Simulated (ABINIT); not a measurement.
# IrRu (P-6m2) in ABINIT: reference runs

Reference runs on IrRu: the cell as given and a disturbed copy.

Program: ABINIT 10.8.3 (patched build). These are calculated values, not measurements. Logs are shortened: lines on timing, memory, paths and dates and some standing lists are left out, and cuts for length are marked. The log counts tension as positive stress, the text compression.

### Step 1. The crystal as given

It takes space group P-6m2 (No. 187, hexagonal). Conventional cell: a = 2.725 Å, b = 2.725 Å, c = 4.331 Å, α = 90.00°, β = 90.00°, γ = 120.00°. Around Ir (site symmetry -6m2) lie 6 Ru at 2.68 Å and 6 Ir at 2.72 Å. Around Ru (site symmetry -6m2) lie 6 Ir at 2.68 Å and 6 Ru at 2.72 Å.

The cell comes from a database or a generator and needn't be the stable form of this composition.

### Step 2. Single point, PBE

run.abi

```
# Pseudopotentials
pp_dirpath "./"
pseudos "Ir.GGA_PBE-JTH.xml, Ru.GGA_PBE-JTH.xml"

# Structure
acell 3*1.0
rprim
     5.1493356627     0.0000000000     0.0000000000
    -2.5746678314     4.4594554965     0.0000000000
     0.0000000000     0.0000000000     8.1838324769
ntypat 2
znucl 77 44
natom 2
typat 1 2
xred
     0.0000000000     0.0000000000     0.5000000000
     0.6666666667     0.3333333333     0.0000000000

# Plane-wave basis
ecut 16.0
pawecutdg 32.0
pawxcdev 0

# k points
kptopt 1
ngkpt 11 11 6
nshiftk 1
shiftk 0.0 0.0 0.0

# Exchange and correlation
ixc 11

# Bands and occupations
nband 20
occopt 3
tsmear 0.00183747

# SCF cycle
nstep 100
tolvrs 1.0e-9

# Output
iomode 3
prtwf 0
prtden 0
prteig 0
prtebands 0
enunit 1
```

Potentials or basis: JTH PAW PBE v2.0.

Run with:

```bash
abinit run.abi > log 2>&1
```

run.abo:

```text
.Version 10.8.3 of ABINIT
 Symmetries : space group P-6 m 2 (#187); Bravais hP (primitive hexag.)
================================================================================
 Values of the parameters that define the memory need of the present run
     intxc =       0    ionmov =       0      iscf =      17    lmnmax =      18
     lnmax =       6     mgfft =      30  mpssoang =       3    mqgrid =    3001
     natom =       2  nloc_mem =       2    nspden =       1   nspinor =       1
    nsppol =       1      nsym =      12    n1xccc =       1    ntypat =       2
    occopt =       3   xclevel =       2
       mpw =         586          nfft =       12000          nkpt =          64
 PAW method is used; the additional fine FFT grid is defined by:
   mgfftf=        45    nfftf =     40500
================================================================================
================================================================================

--------------------------------------------------------------------------------
------------- Echo of variables that govern the present computation ------------
--------------------------------------------------------------------------------
 -outvars: echo values of preprocessed input variables --------
            acell      1.0000000000E+00  1.0000000000E+00  1.0000000000E+00 Bohr
              amu      1.92220000E+02  1.01070000E+02
             ecut      1.60000000E+01 Hartree
           enunit           1
                       outvar_i_n : Printing only first  50 k-points.
              ixc          11
                       outvar_i_n : Printing only first  50 k-points.
         kptrlatt       11    0    0      0   11    0      0    0    6
          kptrlen      4.91029949E+01
            natom           2
            nband          20
            ngfft          20      20      30
          ngfftdg          30      30      45
             nkpt          64
            nstep         100
             nsym          12
           ntypat           2
                       prtocc : prtvol=0, do not print more k-points.
           occopt           3
        pawecutdg      3.20000000E+01 Hartree
         pawxcdev           0
           prtden           0
        prtebands           0
           prteig           0
            prtwf           0
            rprim      5.1493356627E+00  0.0000000000E+00  0.0000000000E+00
                      -2.5746678314E+00  4.4594554965E+00  0.0000000000E+00
                       0.0000000000E+00  0.0000000000E+00  8.1838324769E+00
          spgroup         187
           tolvrs      1.00000000E-09
           tsmear      1.83747000E-03 Hartree
            typat      1  2
           useylm           1
                       outvars : Printing only first  50 k-points.
           xangst      0.0000000000E+00  0.0000000000E+00  2.1653488208E+00
                       1.3624555411E+00  7.8661407339E-01  0.0000000000E+00
            xcart      0.0000000000E+00  0.0000000000E+00  4.0919162384E+00
                       2.5746678313E+00  1.4864851655E+00  0.0000000000E+00
             xred      0.0000000000E+00  0.0000000000E+00  5.0000000000E-01
                       6.6666666667E-01  3.3333333333E-01  0.0000000000E+00
            znucl       77.00000   44.00000

================================================================================

 chkinp: Checking input parameters for consistency.

================================================================================
== DATASET  1 ==================================================================

--- !DatasetInfo
iteration_state: {dtset: 1, }
dimensions: {natom: 2, nkpt: 64, mband: 20, nsppol: 1, nspinor: 1, nspden: 1, mpw: 586, }
cutoff_energies: {ecut:  16.0, pawecutdg:  32.0, }
electrons: {nelect:   3.10000000E+01, charge:   0.00000000E+00, occopt:   3.00000000E+00, tsmear:   1.83747000E-03, }
meta: {optdriver: 0, ionmov: 0, optcell: 0, iscf: 17, paral_kgb: 0, }
...

 Exchange-correlation functional for the present dataset will be:
  GGA: Perdew-Burke-Ernzerhof functional - ixc=11
  J.P.Perdew, K.Burke, M.Ernzerhof, PRL 77, 3865 (1996)

 Real(R)+Recip(G) space primitive vectors, cartesian coordinates (Bohr,Bohr^-1):
 R(1)=  5.1493357  0.0000000  0.0000000  G(1)=  0.1941998  0.1121213  0.0000000
 R(2)= -2.5746678  4.4594555  0.0000000  G(2)=  0.0000000  0.2242426  0.0000000
 R(3)=  0.0000000  0.0000000  8.1838325  G(3)=  0.0000000  0.0000000  0.1221921
 Unit cell volume ucvol=  1.8792725E+02 bohr^3
 Angles (23,13,12)=  9.00000000E+01  9.00000000E+01  1.20000000E+02 degrees

 Coarse grid specifications (used for wave-functions):

 getcut: wavevector=  0.0000  0.0000  0.0000  ngfft=  20  20  30
         ecut(hartree)=     16.000   => boxcut(ratio)=   2.03582

 Fine grid specifications (used for densities):

 getcut: wavevector=  0.0000  0.0000  0.0000  ngfft=  30  30  45
         ecut(hartree)=     32.000   => boxcut(ratio)=   2.11133

--- Pseudopotential description ------------------------------------------------
- pspini: atom type   1  psp file is ./Ir.GGA_PBE-JTH.xml
 Pseudopotential format is: paw10
 basis_size (lnmax)=  6 (lmn_size= 18), orbitals=   0   0   1   1   2   2
 Spheres core radius: rc_sph= 2.51065676
 Shapefunction is SIN type: shapef(r)=[sin(pi*r/rshp)/(pi*r/rshp)]**2
 Radius for shape functions =  2.20407242
 Compensation charge density is not taken into account in XC energy/potential

- pspini: atom type   2  psp file is ./Ru.GGA_PBE-JTH.xml
 Pseudopotential format is: paw10
 basis_size (lnmax)=  6 (lmn_size= 18), orbitals=   0   0   1   1   2   2
 Spheres core radius: rc_sph= 2.21046734
 Shapefunction is SIN type: shapef(r)=[sin(pi*r/rshp)/(pi*r/rshp)]**2
 Radius for shape functions =  2.00219127
 Compensation charge density is not taken into account in XC energy/potential

   2.08370756E+03                                ecore*ucvol(ha*bohr**3)
--------------------------------------------------------------------------------

================================================================================

--- !BeginCycle
iteration_state: {dtset: 1, }
solver: {iscf: 17, nstep: 100, nline: 4, wfoptalg: 10, }
tolerances: {tolvrs: 1.00E-09, }
...

     iter   Etot(hartree)      deltaE(h)  residm     nres2
 ETOT  1  -171.23911196816    -1.712E+02 2.291E+00 7.512E+00
 ETOT  2  -172.76141680597    -1.522E+00 3.172E-01 6.570E+00
 ETOT  3  -172.74968959119     1.173E-02 2.928E-01 3.890E+00
 ETOT  4  -172.74845940570     1.230E-03 2.301E-01 2.490E+00
 ETOT  5  -172.74322253429     5.237E-03 6.982E-02 2.510E-02
 ETOT  6  -172.74383282221    -6.103E-04 5.666E-02 1.009E-02
 ETOT  7  -172.74388879212    -5.597E-05 8.224E-02 8.379E-03
 ETOT  8  -172.74386625401     2.254E-05 6.574E-02 3.235E-04
 ETOT  9  -172.74386804693    -1.793E-06 1.122E-02 1.871E-04
 ETOT 10  -172.74386746229     5.846E-07 4.068E-03 2.785E-05
 ETOT 11  -172.74386746247    -1.833E-10 1.563E-03 2.319E-06
 ETOT 12  -172.74386746025     2.220E-09 3.318E-04 7.782E-07
 ETOT 13  -172.74386745802     2.228E-09 3.763E-04 5.688E-08
 ETOT 14  -172.74386745804    -1.160E-11 2.106E-04 1.727E-09
 ETOT 15  -172.74386745804    -3.070E-12 3.319E-04 4.143E-10

 At SCF step   15       nres2   =  4.14E-10 < tolvrs=  1.00E-09 =>converged.

 Cartesian components of stress tensor (hartree/bohr^3)
  sigma(1 1)= -1.81046537E-04  sigma(3 2)=  0.00000000E+00
  sigma(2 2)= -1.81046536E-04  sigma(3 1)=  0.00000000E+00
  sigma(3 3)= -1.38453481E-04  sigma(2 1)=  6.59489345E-13

--- !ResultsGS
iteration_state: {dtset: 1, }
comment   : Summary of ground state results
lattice_vectors:
- [  5.1493357,   0.0000000,   0.0000000, ]
- [ -2.5746678,   4.4594555,   0.0000000, ]
- [  0.0000000,   0.0000000,   8.1838325, ]
lattice_lengths: [   5.14934,    5.14934,    8.18383, ]
lattice_angles: [ 90.000,  90.000, 120.000, ] # degrees, (23, 13, 12)
lattice_volume:   1.8792725E+02
convergence: {deltae: -3.070E-12, res2:  4.143E-10, residm:  3.319E-04, diffor: null, }
etotal    :  -1.72743867E+02
entropy   :   0.00000000E+00
fermie    :   5.48378732E-01
cartesian_stress_tensor: # hartree/bohr^3
- [ -1.81046537E-04,   6.59489345E-13,   0.00000000E+00, ]
- [  6.59489345E-13,  -1.81046536E-04,   0.00000000E+00, ]
- [  0.00000000E+00,   0.00000000E+00,  -1.38453481E-04, ]
pressure_GPa:   4.9089E+00
xred      :
- [  0.0000E+00,   0.0000E+00,   5.0000E-01, Ir]
- [  6.6667E-01,   3.3333E-01,   0.0000E+00, Ru]
cartesian_forces: # hartree/bohr
- [ -0.00000000E+00,  -1.20761166E-28,  -0.00000000E+00, ]
- [ -0.00000000E+00,   1.20761166E-28,  -0.00000000E+00, ]
force_length_stats: {min:   1.20761166E-28, max:   1.20761166E-28, mean:   1.20761166E-28, }
...

 Integrated electronic density in atomic spheres:
 ------------------------------------------------
 Atom  Sphere_radius  Integrated_density
    1        2.51066         13.61885804
    2        2.21047         13.69553115

================================================================================

 ----iterations are completed or convergence reached----

 Mean square residual over all n,k,spin=   36.872E-08; max=  33.185E-05
 reduced coordinates (array xred) for    2 atoms
       0.000000000000      0.000000000000      0.500000000000
       0.666666666667      0.333333333333      0.000000000000
 rms dE/dt=  4.3971E-28; max dE/dt=  0.0000E+00; dE/dt below (all hartree)
    1       0.000000000000      0.000000000000      0.000000000000
    2       0.000000000000     -0.000000000000      0.000000000000

 cartesian coordinates (angstrom) at end:
    1      0.00000000000000     0.00000000000000     2.16534882084267
    2      1.36245554106234     0.78661407339433     0.00000000000000

 cartesian forces (hartree/bohr) at end:
    1     -0.00000000000000    -0.00000000000000    -0.00000000000000
    2     -0.00000000000000     0.00000000000000    -0.00000000000000
 frms,max,avg= 6.9721492E-29 1.2076117E-28   0.000E+00  0.000E+00  0.000E+00 h/b

 cartesian forces (eV/Angstrom) at end:
    1     -0.00000000000000    -0.00000000000000    -0.00000000000000
    2     -0.00000000000000     0.00000000000000    -0.00000000000000
 frms,max,avg= 3.5852232E-27 6.2097888E-27   0.000E+00  0.000E+00  0.000E+00 e/A
 length scales=  1.000000000000  1.000000000000  1.000000000000 bohr
              =  0.529177210544  0.529177210544  0.529177210544 angstroms
 Fermi (or HOMO) energy (eV) =  14.92215   Average Vxc (eV)= -13.22681
 Eigenvalues (   eV  ) for nkpt=  64  k points:
 kpt#   1, nband= 20, wtk=  0.00138, kpt=  0.0000  0.0000  0.0000 (reduced coord)
 -58.37587  -34.99836  -34.63653  -34.63653  -28.41501  -27.95917  -27.95917    4.84078
   7.82426   11.32111   11.32111   11.76240   12.53387   12.53387   12.81874   12.81874
  15.11016   15.54064   15.54064   20.01814
 prteigrs : prtvol=0 or 1, do not print more k-points.

--- !EnergyTerms
iteration_state     : {dtset: 1, }
comment             : Components of total free energy in Hartree
kinetic             :  2.11081141205161E+01
hartree             :  2.22755309501006E+01
xc                  : -7.51985717483785E+00
Ewald energy        : -1.52673986782423E+02
psp_core            :  1.10878412588071E+01
local_psp           : -8.09971792141991E+01
PAW spherical_terms :  1.39760915189596E+01
internal            : -1.72743445323077E+02
'-kT*entropy'       : -4.22244801231916E-04
total_energy        : -1.72743867567878E+02
total_energy_eV     : -4.70060010201412E+03
...

--- !EnergyTermsDC
iteration_state     : {dtset: 1, }
comment             : '"Double-counting" decomposition of free energy'
band_energy         : -1.13334393565921E+01
Ewald energy        : -1.52673986782423E+02
psp_core            :  1.10878412588071E+01
xc_dc               : -2.02724364809005E+01
PAW spherical_terms :  4.48576147871670E-01
internal            : -1.72743445213237E+02
'-kT*entropy'       : -4.22244801231916E-04
total_energy_dc     : -1.72743867458038E+02
total_energy_dc_eV  : -4.70060009902523E+03
...

--- !EnergyTermsWithPAWCore
iteration_state     : {dtset: 1, }
comment             : 'Components of total free energy, including PAW core contributions'
Total energy        : -2.23589832514742E+04
Total energy DC     : -2.23589832513644E+04
Total energy (eV)   : -6.08418929323285E+05
Total energy DC (eV): -6.08418929320296E+05
...

 Cartesian components of stress tensor (hartree/bohr^3)
  sigma(1 1)= -1.81046537E-04  sigma(3 2)=  0.00000000E+00
  sigma(2 2)= -1.81046536E-04  sigma(3 1)=  0.00000000E+00
  sigma(3 3)= -1.38453481E-04  sigma(2 1)=  6.59489345E-13

-Cartesian components of stress tensor (GPa)         [Pressure=  4.9089E+00 GPa]
- sigma(1 1)= -5.32657301E+00  sigma(3 2)=  0.00000000E+00
- sigma(2 2)= -5.32657300E+00  sigma(3 1)=  0.00000000E+00
- sigma(3 3)= -4.07344206E+00  sigma(2 1)=  1.94028464E-08

== END DATASET(S) ==============================================================
================================================================================

 -outvars: echo values of variables after computation  --------
            acell      1.0000000000E+00  1.0000000000E+00  1.0000000000E+00 Bohr
           etotal     -1.7274386746E+02
            fcart     -0.0000000000E+00 -1.2076116581E-28 -0.0000000000E+00
                      -0.0000000000E+00  1.2076116581E-28 -0.0000000000E+00
            rprim      5.1493356627E+00  0.0000000000E+00  0.0000000000E+00
                      -2.5746678314E+00  4.4594554965E+00  0.0000000000E+00
                       0.0000000000E+00  0.0000000000E+00  8.1838324769E+00
           strten     -1.8104653680E-04 -1.8104653650E-04 -1.3845348144E-04
                       0.0000000000E+00  0.0000000000E+00  6.5948934501E-13
           xangst      0.0000000000E+00  0.0000000000E+00  2.1653488208E+00
                       1.3624555411E+00  7.8661407339E-01  0.0000000000E+00
             xred      0.0000000000E+00  0.0000000000E+00  5.0000000000E-01
                       6.6666666667E-01  3.3333333333E-01  0.0000000000E+00
 Calculation completed.
```

It took 26 s on 1 thread of Arm Neoverse V2, shared host; peak memory 0.11 GiB.

What came out:

```
Free energy                                           : -4700.6001 eV
Pressure                                              : 4.9 GPa
Band gap on the k mesh                                : none (metal or under the smearing width)
Valence electrons inside the program's atomic spheres : Ir 13.62; Ru 13.70
```

Spin-orbit coupling is left out, which matters for the levels of Ir.

(Continued in part 2 of 2.)
